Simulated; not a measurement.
# SiO2: H on a O site, part 2 of 4

What does H on a O site do to the electrons of SiO2? The defect is relaxed in a supercell and its densities are compared with the perfect crystal's.

DFT PBE, scalar-relativistic, plane waves, PAW. The steps go on from the part before.

**3. Relaxing the defect cell**

Atoms within 3.2 Å of the site are nudged at random by about 0.03 Å and given small starting moments, so that symmetry and spin can break.

input.yaml: that of step 2 with these lines changed.

```diff
@@ -6,3 +6,3 @@
   atoms:
-    - { symbol: Si, position: [0.149485, 0.149485, 0.29897] }
+    - { symbol: Si, position: [0.1468414512, 0.1475176932, 0.2921573348], spin: 0.5 }
     - { symbol: Si, position: [0.649485, 0.649485, 0.29897] }
@@ -10,3 +10,3 @@
     - { symbol: Si, position: [0.149485, 0.649485, 0.79897] }
-    - { symbol: Si, position: [0.024485, 0.225515, 0.0] }
+    - { symbol: Si, position: [0.0246219183, 0.2237549287, 0.0047939441], spin: 0.5 }
     - { symbol: Si, position: [0.524485, 0.725515, 0.0] }
@@ -22,3 +22,3 @@
     - { symbol: Si, position: [0.475515, 0.774485, 0.5] }
-    - { symbol: O, position: [0.1408, 0.20901, 0.17168] }
+    - { symbol: H, position: [0.142218732, 0.2038118813, 0.1696583535], spin: 0.5 }
     - { symbol: O, position: [0.6408, 0.70901, 0.17168] }
@@ -26,3 +26,3 @@
     - { symbol: O, position: [0.1408, 0.70901, 0.67168] }
-    - { symbol: O, position: [0.08401, 0.41233, 0.06821] }
+    - { symbol: O, position: [0.0844268627, 0.4178618736, 0.0739095027], spin: 0.5 }
     - { symbol: O, position: [0.58401, 0.91233, 0.06821] }
@@ -34,3 +34,3 @@
     - { symbol: O, position: [0.78733, 0.71912, 0.82832] }
-    - { symbol: O, position: [0.09412, 0.2658, 0.43179] }
+    - { symbol: O, position: [0.0967162663, 0.2603688925, 0.4320712023], spin: 0.5 }
     - { symbol: O, position: [0.59412, 0.7658, 0.43179] }
@@ -44,12 +44,14 @@
     - { symbol: O, position: [0.04099, 0.6092, 0.32832] }
-    - { symbol: O, position: [0.04099, 0.1092, 0.82832] }
+    - { symbol: O, position: [0.0424082127, 0.1129958334, 0.836725556], spin: 0.5 }
     - { symbol: O, position: [0.54099, 0.6092, 0.82832] }
-    - { symbol: O, position: [0.33767, 0.16599, 0.43179] }
+    - { symbol: O, position: [0.3423276618, 0.1689319411, 0.4318507832], spin: 0.5 }
     - { symbol: O, position: [0.83767, 0.66599, 0.43179] }
-    - { symbol: O, position: [0.83767, 0.16599, 0.93179] }
+    - { symbol: O, position: [0.842965012, 0.166479332, 0.9402399684], spin: 0.5 }
     - { symbol: O, position: [0.33767, 0.66599, 0.93179] }
     - { symbol: O, position: [0.53088, 0.46267, 0.17168] }
-    - { symbol: O, position: [0.03088, 0.96267, 0.17168] }
+    - { symbol: O, position: [0.0300569803, 0.960812231, 0.1687279909], spin: 0.5 }
     - { symbol: O, position: [0.03088, 0.46267, 0.67168] }
     - { symbol: O, position: [0.53088, 0.96267, 0.67168] }
+magnetization:
+  spin_polarized: true
 basis:
@@ -67,5 +69,10 @@
   stress: false
-  eigenvalues: true
+  eigenvalues: false
   bader: false
-  write_density: true
+  write_density: false
   volumetric_format: npy
+  populations: true
+relax:
+  adjacent_minimum: "off"
+  max_steps: 25
+  f_tol: 0.05
```

Started as:

```bash
> dft run input.yaml --threads 4 --pin off --max-ram 10240MiB --backend cpu --events-out ev --progress --plain --runs-dir out
```

The program printed:

```text
settings of this run that can trade accuracy for cost: output.eigenvalues: false. Do not mix this run's numbers with those of runs without the same settings; the input reference describes each key
Warning: RAYON_NUM_THREADS=4 ignored (pool sized by the plan → 4); use --threads N
Engine: dft, x86_64-unknown-linux-gnu
Pseudopotentials: kind: paw
Pseudopotential: Si, paw, valence charge 4, recommended cutoff 420 eV (normal), Si.paw
Pseudopotential: H, paw, valence charge 1, recommended cutoff 420 eV (normal), H.paw
Pseudopotential: O, paw, valence charge 6, recommended cutoff 420 eV (normal), O.paw
Functional definition: PBE
  parameter kappa = 0.804
  parameter beta = 0.06672455060314922
  exchange = pbe_x(kappa = kappa, mu = beta*pi^2/3)
  correlation = pbe_c(beta = beta)
Crystal: 48 atoms, lattice volume = 691.296 Å³
Basis set: ecut = 420 eV, 13539 PW (Γ), exchange–correlation on 144×144×144 points (8 copies of the dense FFT grid, shifted against one another)
Bands: 176, of which v1, the nominal top of the filled ones, is band 126 counted from 1 (125 counted from 0)
Symmetry: 1 space group operations
Space group: P1 (ITA 1), of the structure as read, at distance tolerance 8.8e-5 Å
Magnetic group: BNS 1.1 (UNI 1), of the structure as read, at distance tolerance 8.8e-5 Å
k-points: 8
Non-local potential: Si, projectors of the file, l = 0: 2, l = 1: 2, l = 2: 2
Non-local potential: H, projectors of the file, l = 0: 2, l = 1: 1
Non-local potential: O, projectors of the file, l = 0: 2, l = 1: 2, l = 2: 1
PAW form: soft (Blöchl's): semilocal exchange-correlation on the pseudo side does not see the compensation charge
PAW one-centre angular grid: Si, 110 points (default); XC on 64 Gauss nodes
PAW one-centre angular grid: H, 110 points (default); XC on 64 Gauss nodes
PAW one-centre angular grid: O, 110 points (default); XC on 64 Gauss nodes
Initial density: superposition of atomic densities (chi_scale 0.1, normalization cell, long waves kept (reshape's long-wave potential 0.24 eV rms))
Starting moments: Σ|m| = 4.5 μB on 9 of 48 sites
Initial wavefunctions: pseudopotential atomic-orbital guess
Functional: x = pbe(κ = 0.804, μ = 0.2195149727645171), c = pbe(β = 0.06672455060314922)
SCF iter   1: F=—  HF=-27856.062443 eV  |F-HF|=—  |Δ(HF+E_count)|=         —  Δρ=6.76e-2 (↑5.80e-2 ↓6.76e-2)  dr2=9.58e1  dr2_m=1.18e0  M=1.000 μB ∫|m|=1.236 μB  β_m=0.30  ethr=3.10e-3  ⟨swp⟩=6.0  Hψ=12859  notcnv=0  defer=203
preconditioner: auto → Resta (q_TF=auto, 2.304 Å⁻¹)  ε∞=2.8  [insulator: Δε(μ)=0.646 eV  Ē_g=14.301 eV  σ=0.050 eV  W_gap=1.00  n_scr=136 (ndim 8)  ℏωp=19.4 eV  f_vac=0.113  D(μ)=0.00/eV (n_scr^D=0)  ε∞_Penn≈2.8]
spin=Collinear: Resta preconditioning applied to the charge; magnetization (m = ρ↑ − ρ↓) channel mixes plain (no charge-response kernel on spin).
SCF iter   2: F=—  HF=-27832.963693 eV  |F-HF|=—  |Δ(HF+E_count)|=    2.31e1  Δρ=3.23e-2 (↑2.69e-2 ↓3.23e-2)  dr2=2.12e1  dr2_m=6.13e-1  M=1.000 μB ∫|m|=1.172 μB  β_m=0.30  ethr=3.10e-3  ⟨swp⟩=3.0  Hψ=5431  notcnv=0  defer=710
SCF iter   3: F=—  HF=-27828.257078 eV  |F-HF|=—  |Δ(HF+E_count)|=    4.71e0  Δρ=1.68e-2 (↑1.68e-2 ↓1.63e-2)  dr2=3.04e0  dr2_m=3.28e-1  M=1.000 μB ∫|m|=1.150 μB  β_m=0.30  ethr=3.10e-3  ⟨swp⟩=2.7  Hψ=4701  notcnv=0  defer=710
SCF iter   4: F=—  HF=-27828.127695 eV  |F-HF|=—  |Δ(HF+E_count)|=   1.29e-1  Δρ=5.73e-3 (↑5.34e-3 ↓5.73e-3)  dr2=1.11e-1  dr2_m=1.76e-1  M=1.000 μB ∫|m|=1.100 μB  β_m=0.30  ethr=1.21e-3  ⟨swp⟩=3.1  Hψ=4069  notcnv=0  defer=715
SCF iter   5: F=—  HF=-27828.209036 eV  |F-HF|=—  |Δ(HF+E_count)|=   8.13e-2  Δρ=4.26e-3 (↑4.26e-3 ↓3.98e-3)  dr2=4.79e-2  dr2_m=9.58e-2  M=1.000 μB ∫|m|=1.080 μB  β_m=0.30  ethr=4.42e-5  ⟨swp⟩=2.0  Hψ=4403  notcnv=0  defer=715
SCF iter   6: F=—  HF=-27828.275459 eV  |F-HF|=—  |Δ(HF+E_count)|=   6.64e-2  Δρ=2.98e-3 (↑2.98e-3 ↓2.80e-3)  dr2=3.60e-3  dr2_m=5.22e-2  M=1.000 μB ∫|m|=1.071 μB  β_m=0.30  ethr=1.91e-5  ⟨swp⟩=2.1  Hψ=3694  notcnv=0  defer=715
SCF iter   7: F=—  HF=-27828.293488 eV  |F-HF|=—  |Δ(HF+E_count)|=   1.80e-2  Δρ=2.19e-3 (↑2.11e-3 ↓2.19e-3)  dr2=1.07e-3  dr2_m=2.90e-2  M=1.000 μB ∫|m|=1.064 μB  β_m=0.30  ethr=1.43e-6  ⟨swp⟩=2.4  Hψ=3876  notcnv=0  defer=715
SCF iter   8: F=—  HF=-27828.303591 eV  |F-HF|=—  |Δ(HF+E_count)|=   1.01e-2  Δρ=1.63e-3 (↑1.57e-3 ↓1.63e-3)  dr2=1.56e-4  dr2_m=1.62e-2  M=1.000 μB ∫|m|=1.060 μB  β_m=0.30  ethr=4.28e-7  ⟨swp⟩=2.9  Hψ=4101  notcnv=0  defer=715
SCF iter   9: F=—  HF=-27828.308711 eV  |F-HF|=—  |Δ(HF+E_count)|=   5.12e-3  Δρ=1.21e-3 (↑1.20e-3 ↓1.21e-3)  dr2=2.21e-5  dr2_m=9.14e-3  M=1.000 μB ∫|m|=1.057 μB  β_m=0.30  ethr=6.21e-8  ⟨swp⟩=3.0  Hψ=5382  notcnv=0  defer=715
Mixer restart at iter 9: flushing history
spin-set hold released at iteration 9 (site moments contracting): the magnetisation degrees of freedom join the quasi-Newton model from the next iteration; the mixer history was flushed
SCF iter  10: F=—  HF=-27828.311533 eV  |F-HF|=—  |Δ(HF+E_count)|=   2.82e-3  Δρ=9.08e-4 (↑9.00e-4 ↓9.08e-4)  dr2=1.38e-5  dr2_m=5.17e-3  M=1.000 μB ∫|m|=1.055 μB  β_m=0.65  ethr=8.82e-9  ⟨swp⟩=3.5  Hψ=5684  notcnv=0  defer=715
SCF iter  11: F=—  HF=-27828.315320 eV  |F-HF|=—  |Δ(HF+E_count)|=   3.79e-3  Δρ=4.42e-5 (↑4.42e-5 ↓4.02e-5)  dr2=1.18e-6  dr2_m=1.09e-5  M=1.000 μB ∫|m|=1.054 μB  β_m=0.82  ethr=5.51e-9  ⟨swp⟩=6.9  Hψ=10776  notcnv=0
SCF iter  12: F=—  HF=-27828.315338 eV  |F-HF|=—  |Δ(HF+E_count)|=   1.80e-5  Δρ=1.52e-5 (↑1.14e-5 ↓1.52e-5)  dr2=6.97e-7  dr2_m=9.56e-7  M=1.000 μB ∫|m|=1.054 μB  β_m=0.91  ethr=4.70e-10  ⟨swp⟩=3.8  Hψ=6567  notcnv=0
SCF iter  13: F=-27828.315338 eV  HF=-27828.315340 eV  |F-HF|=1.19e-6  |Δ(HF+E_count)|=   1.66e-6  Δρ=9.42e-6 (↑9.42e-6 ↓7.72e-6)  dr2=1.37e-6  dr2_m=2.09e-8  M=1.000 μB ∫|m|=1.053 μB  ethr=2.78e-10  ⟨swp⟩=3.0  Hψ=6175  notcnv=0
SCF 1 converged in 13 iterations: F = -27828.315338 eV  dr2 = 1.37e-6
relax step   1: F+E_penalty+E_count = -27828.31533846 eV  Δ(F+E_penalty+E_count) = +0.000e0 eV  max|allowed force component| = 3.248e0 eV/Å  Δτ_max = 0.0000 Å  (13 SCF iters, dr2 threshold 6.25e-5 eV, accepted)
[... 13 lines left out ...]
relax step   2: F+E_penalty+E_count = -27829.03751664 eV  Δ(F+E_penalty+E_count) = -7.222e-1 eV  max|allowed force component| = 1.804e0 eV/Å  Δτ_max = 0.1058 Å  (6 SCF iters, dr2 threshold 1.00e-4 eV, accepted)
[... 22 lines left out ...]
relax step   4: F+E_penalty+E_count = -27829.59890982 eV  Δ(F+E_penalty+E_count) = -6.092e-3 eV  max|allowed force component| = 4.664e-1 eV/Å  Δτ_max = 0.2000 Å  (7 SCF iters, dr2 threshold 9.71e-6 eV, accepted)
[... 20 lines left out ...]
relax step   6: F+E_penalty+E_count = -27829.62403035 eV  Δ(F+E_penalty+E_count) = -2.312e-6 eV  max|allowed force component| = 4.181e-2 eV/Å  Δτ_max = 0.0000 Å  (5 SCF iters, accepted)
SCF converged after 5 iterations
Magnetization: 1.0000 μB (126.0000 up, 125.0000 down)
Absolute magnetization: 1.0704 μB (∫|ρ↑−ρ↓|, with the PAW one-centre terms)
Spin contamination: 0.0032 ħ² per cell (⟨S²⟩ above its minimum at these occupations)
Per-site moments (μB) at R_I (Å): [(0.07039423042741981, 0.6759839408897926), (7.572172227706156e-6, 0.6696998230635935), (0.0019098734863973292, 0.670661260447089), (7.571635387907328e-6, 0.6707889148342403), (0.07365770162835962, 0.6765206572273398), (6.401425112487463e-6, 0.6697718372052037), (5.6898828321699185e-5, 0.6693862612923198), (7.614763894008021e-6, 0.6703225665763837), (1.6758997385941965e-5, 0.6701925197102565), (0.0006169929989955801, 0.6690667818903131), (0.0014557413020883016, 0.669521338533671), (7.706148106401244e-7, 0.669807826871725), (4.2051064154832753e-5, 0.6698354634812175), (0.0006146728386215162, 0.6695447509270163), (0.0020844789029195103, 0.6697314478781556), (4.836494805069912e-5, 0.6704307921139789), (0.03905486153616902, 0.7049200383509051), (5.126949820615732e-5, 0.6696998230635935), (0.002532635494037883, 0.6693862612923198), (1.8445113539438058e-5, 0.6703225665763837), (0.03903463769258831, 0.6724466255358373), (4.612339812629227e-5, 0.6701925197102565), (0.00021146761364527689, 0.6703461206590521), (0.0013426543165902898, 0.6702623499367306), (0.0002698201928325189, 0.6717514376644542), (0.00017378564750802886, 0.6710804442709579), (0.00023495654238685383, 0.6698354634812175), (0.0003603183795688156, 0.6705300472478547), (0.0206323594872324, 0.6716369336201823), (6.944445773241132e-5, 0.6700516531845869), (0.0006742122932787673, 0.670346664861086), (0.000130989366755494, 0.6707889148342403), (0.00015789559373616897, 0.6708124722897795), (0.0031309273971747123, 0.6690667818903131), (0.002436163513853204, 0.669521338533671), (0.00010901046642090636, 0.6707177549694503), (7.991563142729986e-5, 0.6710028379008556), (0.00010138376414282084, 0.6719076013468098), (0.03008534116668274, 0.6706900596597932), (0.00020739158418581725, 0.6697718372052037), (0.044110434027097405, 0.6741308902095982), (2.804629075205931e-5, 0.6703203523839844), (0.015500789798730623, 0.6714703770100743), (2.0353479056389484e-5, 0.6704735501016768), (0.0002139054353358983, 0.6700975930125898), (0.022486743315351894, 0.6698943420053921), (0.0014364252420672027, 0.6714461108259355), (0.001154828189696815, 0.6707753933513938)]
Free energy (F): -27829.624030 eV
Harris-Foulkes:  -27829.624030 eV  (|F-HF|=3.08e-9)
Internal energy: -27829.624030 eV  (E = F + TS)
E sigma→0 (E₀):  -27829.624030 eV
Fermi energy:    5.523242 eV
--- Per-component energies (eV) ---
  E_band       = -1380.813418
  E_kinetic    = 6256.454494
  E_local      = -17461.241366  (includes V_loc(G=0)·N_el)
  E_nonlocal   = 1873.863686
  E_hartree    = 6419.836823
  E_xc         = -3198.692488
  E_vxc        = -3704.496263  (∫ρ·V_xc dr)
  E_paw        = -13137.584343  (= ΣΔE_a)
  E_vpaw       = -1185.150803  (= ΣTr[D̂ρ^β])
  E_aug_tail   = 0.078909  (compensation charges beyond the density's cutoff)
  E_ewald      = -8582.339746
  E_smearing   = -0.000000  (= −TS)
  E_closure    = -0.000000  (closes the sum)
  Σ components = -27829.624030   (vs F -27829.624030, Δ=0.00e0)
--- Forces (eV/Å), atoms counted from 1 ---
  atom   1  Si     0.02080306     0.01729148     0.01413548
  atom   2  Si     0.00885490     0.01273006     0.02468342
  atom   3  Si    -0.01470745    -0.00473954    -0.01813448
  atom   4  Si    -0.00659497    -0.00595949    -0.00007065
  atom   5  Si    -0.01407719    -0.02725188     0.01337442
  atom   6  Si    -0.00216909     0.01777462     0.00767947
  atom   7  Si     0.00414661     0.03099696     0.00202406
  atom   8  Si     0.02330945    -0.00970891    -0.02214554
  atom   9  Si    -0.01092265    -0.00255923     0.02798761
  atom  10  Si    -0.01858243    -0.02613484     0.00197430
  atom  11  Si     0.00012663    -0.00212721    -0.03567987
  atom  12  Si     0.01747429     0.00959603    -0.00423297
  atom  13  Si    -0.01899441     0.01847587     0.01653286
  atom  14  Si    -0.00400213    -0.01542606    -0.02980606
  atom  15  Si     0.02943707    -0.01044001    -0.01001575
  atom  16  Si     0.01924047     0.01401486     0.04068123
  atom  17  H     -0.01609941    -0.01693092    -0.01683665
  atom  18  O     -0.00111389    -0.00782382    -0.00172944
  atom  19  O     -0.00189948    -0.02549659     0.01604593
  atom  20  O     -0.00117170     0.00633479     0.00495601
  atom  21  O      0.00752894     0.02438658    -0.01729549
  atom  22  O     -0.00043961    -0.00734584    -0.00690332
  atom  23  O     -0.00410473    -0.00871756     0.00401642
  atom  24  O     -0.00013291    -0.00201949     0.01288636
  atom  25  O     -0.00363632     0.00192608    -0.00368826
  atom  26  O      0.00462537    -0.00253991    -0.00820048
  atom  27  O      0.00762445     0.00301909     0.00197609
  atom  28  O      0.00684059     0.00226600     0.00881790
  atom  29  O     -0.04181147     0.00861489     0.02770420
  atom  30  O     -0.00086202    -0.00088218    -0.01269380
  atom  31  O      0.02365002    -0.00535635    -0.01055991
  atom  32  O     -0.01175204     0.00817888     0.01460174
  atom  33  O      0.00958261    -0.00903206    -0.00703551
  atom  34  O     -0.00406029     0.00352610     0.00449081
  atom  35  O     -0.00362889     0.00800639     0.01022693
  atom  36  O     -0.00089955     0.00088219    -0.00913243
  atom  37  O      0.00812664    -0.01483497    -0.00488782
  atom  38  O      0.00193946    -0.00122627    -0.00519231
  atom  39  O      0.02400990     0.02615170    -0.00442945
  atom  40  O     -0.01324483    -0.00734266     0.00611702
  atom  41  O      0.00503411    -0.03480021    -0.01917900
  atom  42  O     -0.01196779     0.00798777     0.00659625
  atom  43  O      0.00155292     0.03330078     0.00665843
  atom  44  O     -0.00022924    -0.00737092    -0.00770497
  atom  45  O     -0.00889639    -0.00313271    -0.01681722
  atom  46  O     -0.00182291     0.00522455     0.00788400
  atom  47  O     -0.00715207    -0.00307275    -0.00253892
  atom  48  O      0.00106957     0.00158745    -0.00714289
  max |Σ_I F_I| component: 2.23e-6 eV/Å
--- Relaxed structure (6 steps of the walk, 6 accepted, 0 SCFs on fresh bases) ---
  F+E_penalty+E_count = -27829.62403035 eV   max|allowed force component| = 4.181e-2 eV/Å
  atoms:
    - { symbol: Si, position: [0.16693853425432448, 0.16039357630093684, 0.3256912397687233] }
    - { symbol: Si, position: [0.6477695190663603, 0.6449437272178937, 0.29130763239870755] }
    - { symbol: Si, position: [0.6610693485292569, 0.1462686257864876, 0.8092515849615625] }
    - { symbol: Si, position: [0.1460831105701636, 0.65576206930418, 0.8064395076834552] }
    - { symbol: Si, position: [0.03252967920616494, 0.2285764625744046, -0.006175064788657411] }
    - { symbol: Si, position: [0.5211845921764567, 0.7298798020021652, 0.0007808375291939867] }
    - { symbol: Si, position: [0.5360910958247169, 0.22479355474863544, 0.514981795540866] }
    - { symbol: Si, position: [0.022772659400139755, 0.7113948249046474, 0.48801177763690223] }
    - { symbol: Si, position: [0.6004495764131264, 0.10525364881899132, 0.20454079492879632] }
    - { symbol: Si, position: [0.09961944568018904, 0.5993855412069028, 0.19214756388645998] }
    - { symbol: Si, position: [0.09389214109801469, 0.08737111400614567, 0.6824749941903869] }
    - { symbol: Si, position: [0.5947420846888596, 0.6000108004804944, 0.699339522647626] }
    - { symbol: Si, position: [0.4699762759711089, 0.27031275099437957, -0.007247462455870823] }
    - { symbol: Si, position: [0.9701629965553455, 0.7867473927574719, 0.007793640709390898] }
    - { symbol: Si, position: [0.9750632252234581, 0.2811453935182988, 0.5055495239401389] }
    - { symbol: Si, position: [0.4761590517221078, 0.7711644112500025, 0.49490548208200874] }
    - { symbol: H, position: [0.15179340837240052, 0.2185345951008335, 0.1838944917069168] }
    - { symbol: O, position: [0.6461986702320892, 0.7116118260711638, 0.17034849533267826] }
    - { symbol: O, position: [0.6628729362538331, 0.20867215126934485, 0.6856106287191005] }
    - { symbol: O, position: [0.13993932276918417, 0.7064174172595897, 0.6707954043819919] }
    - { symbol: O, position: [0.0735902138486216, 0.41214742923294556, 0.03611420670988752] }
    - { symbol: O, position: [0.586671106131166, 0.9173445793000722, 0.0675517555673982] }
    - { symbol: O, position: [0.5922615698025915, 0.41299501385783666, 0.5790557354344315] }
    - { symbol: O, position: [0.07445567591444807, 0.8972754942094786, 0.5443230062801863] }
    - { symbol: O, position: [0.7871655082944599, 0.23030141734161466, 0.33017498975682635] }
    - { symbol: O, position: [0.2886255275379789, 0.7206369739361962, 0.31974203881171576] }
    - { symbol: O, position: [0.2836304040028501, 0.20515238107208386, 0.8082198456467233] }
    - { symbol: O, position: [0.779323913557467, 0.7329712132269111, 0.8368549432348689] }
    - { symbol: O, position: [0.1072313867016411, 0.284061317891855, 0.4539536568554433] }
    - { symbol: O, position: [0.6026218257445837, 0.7680747883059102, 0.4349306325170267] }
    - { symbol: O, position: [0.6020326219212014, 0.2639015095812924, 0.9396472868808299] }
    - { symbol: O, position: [0.0871294573105818, 0.7777552308889385, 0.9345001272003179] }
    - { symbol: O, position: [0.4753074563729991, 0.1584914027433582, 0.07122946276812998] }
    - { symbol: O, position: [0.9769295243498686, 0.6653394776391246, 0.07465226106834019] }
    - { symbol: O, position: [0.9743619662947713, 0.14731686248306297, 0.5547264670682801] }
    - { symbol: O, position: [0.4750186079737916, 0.6412330130025033, 0.5496521379337053] }
    - { symbol: O, position: [0.5431413344670011, 0.10735231170306336, 0.33363041339682414] }
    - { symbol: O, position: [0.04999867586719403, 0.5928824021283352, 0.32369607965903346] }
    - { symbol: O, position: [0.03425444258682658, 0.09440167336208655, 0.8114045403300527] }
    - { symbol: O, position: [0.5224722245558705, 0.6056899604538317, 0.8170632480324234] }
    - { symbol: O, position: [0.3527464248284811, 0.16373001767378476, 0.4629378597736524] }
    - { symbol: O, position: [0.8327164627193511, 0.6441715236971539, 0.41367172305318833] }
    - { symbol: O, position: [0.8509223805164086, 0.16349460395206872, 0.9463467876445765] }
    - { symbol: O, position: [0.33687280285758303, 0.6791659125096944, 0.9485854143938652] }
    - { symbol: O, position: [0.5138297198605541, 0.46134088984779653, 0.1554152109823999] }
    - { symbol: O, position: [0.030873346140144586, 0.9753249965320969, 0.1863944379952172] }
    - { symbol: O, position: [0.027546174329285994, 0.46710433756935793, 0.6850819736611692] }
    - { symbol: O, position: [0.5354346688049791, 0.9582481870845782, 0.6759060024431097] }
--- Löwdin populations: 48 sites ---
  site symbol       q [e]    m [muB]
     0     Si      2.5415     0.3633
     1     Si      2.1998     0.0002
     2     Si      2.2113     0.0104
     3     Si      2.2003     0.0004
     4     Si      2.5528     0.3820
     5     Si      2.1994     0.0001
     6     Si      2.2118     0.0032
     7     Si      2.1999     0.0004
     8     Si      2.2012     0.0006
     9     Si      2.2107     0.0052
    10     Si      2.2091     0.0089
    11     Si      2.2007     0.0007
    12     Si      2.2005     0.0012
    13     Si      2.2040     0.0056
    14     Si      2.2111     0.0108
    15     Si      2.2013     0.0007
    16      H      1.1324    -0.0378
    17      O      6.7911     0.0000
    18      O      6.7902     0.0026
    19      O      6.7917     0.0000
    20      O      6.7746     0.0429
    21      O      6.7908     0.0000
    22      O      6.7925     0.0002
    23      O      6.7907     0.0014
    24      O      6.7885     0.0002
    25      O      6.7894     0.0001
    26      O      6.7908     0.0002
    27      O      6.7904     0.0004
    28      O      6.7809     0.0192
    29      O      6.7910     0.0001
    30      O      6.7911     0.0005
    31      O      6.7921     0.0001
    32      O      6.7933     0.0001
    33      O      6.7916     0.0035
    34      O      6.7903     0.0028
    35      O      6.7930     0.0000
    36      O      6.7915     0.0000
    37      O      6.7897     0.0000
    38      O      6.7802     0.0316
    39      O      6.7916     0.0002
    40      O      6.7733     0.0500
    41      O      6.7911     0.0000
    42      O      6.7805     0.0129
    43      O      6.7905     0.0000
    44      O      6.7923     0.0002
    45      O      6.7794     0.0232
    46      O      6.7887     0.0015
    47      O      6.7904     0.0011
  spilling = 0.013821 (of n_electrons = 251.000000)
settings of this run that can trade accuracy for cost: output.eigenvalues: false. Do not mix this run's numbers with those of runs without the same settings; the input reference describes each key
```

Run time: 1.7 min. Hardware: 4 threads of Intel Xeon Gold 6455B (Sapphire Rapids), shared host; peak memory 3.5 GiB.

```
step  energy from step 1 (eV)  largest force component (eV/Å)
   1                    0.000                           3.248
   2                   -0.722                           1.804
   3                   -1.277                           0.394
   4                   -1.284                           0.466
   5                   -1.309                           0.042
   6                   -1.309                           0.042
```

(Continued in part 3 of 4.)
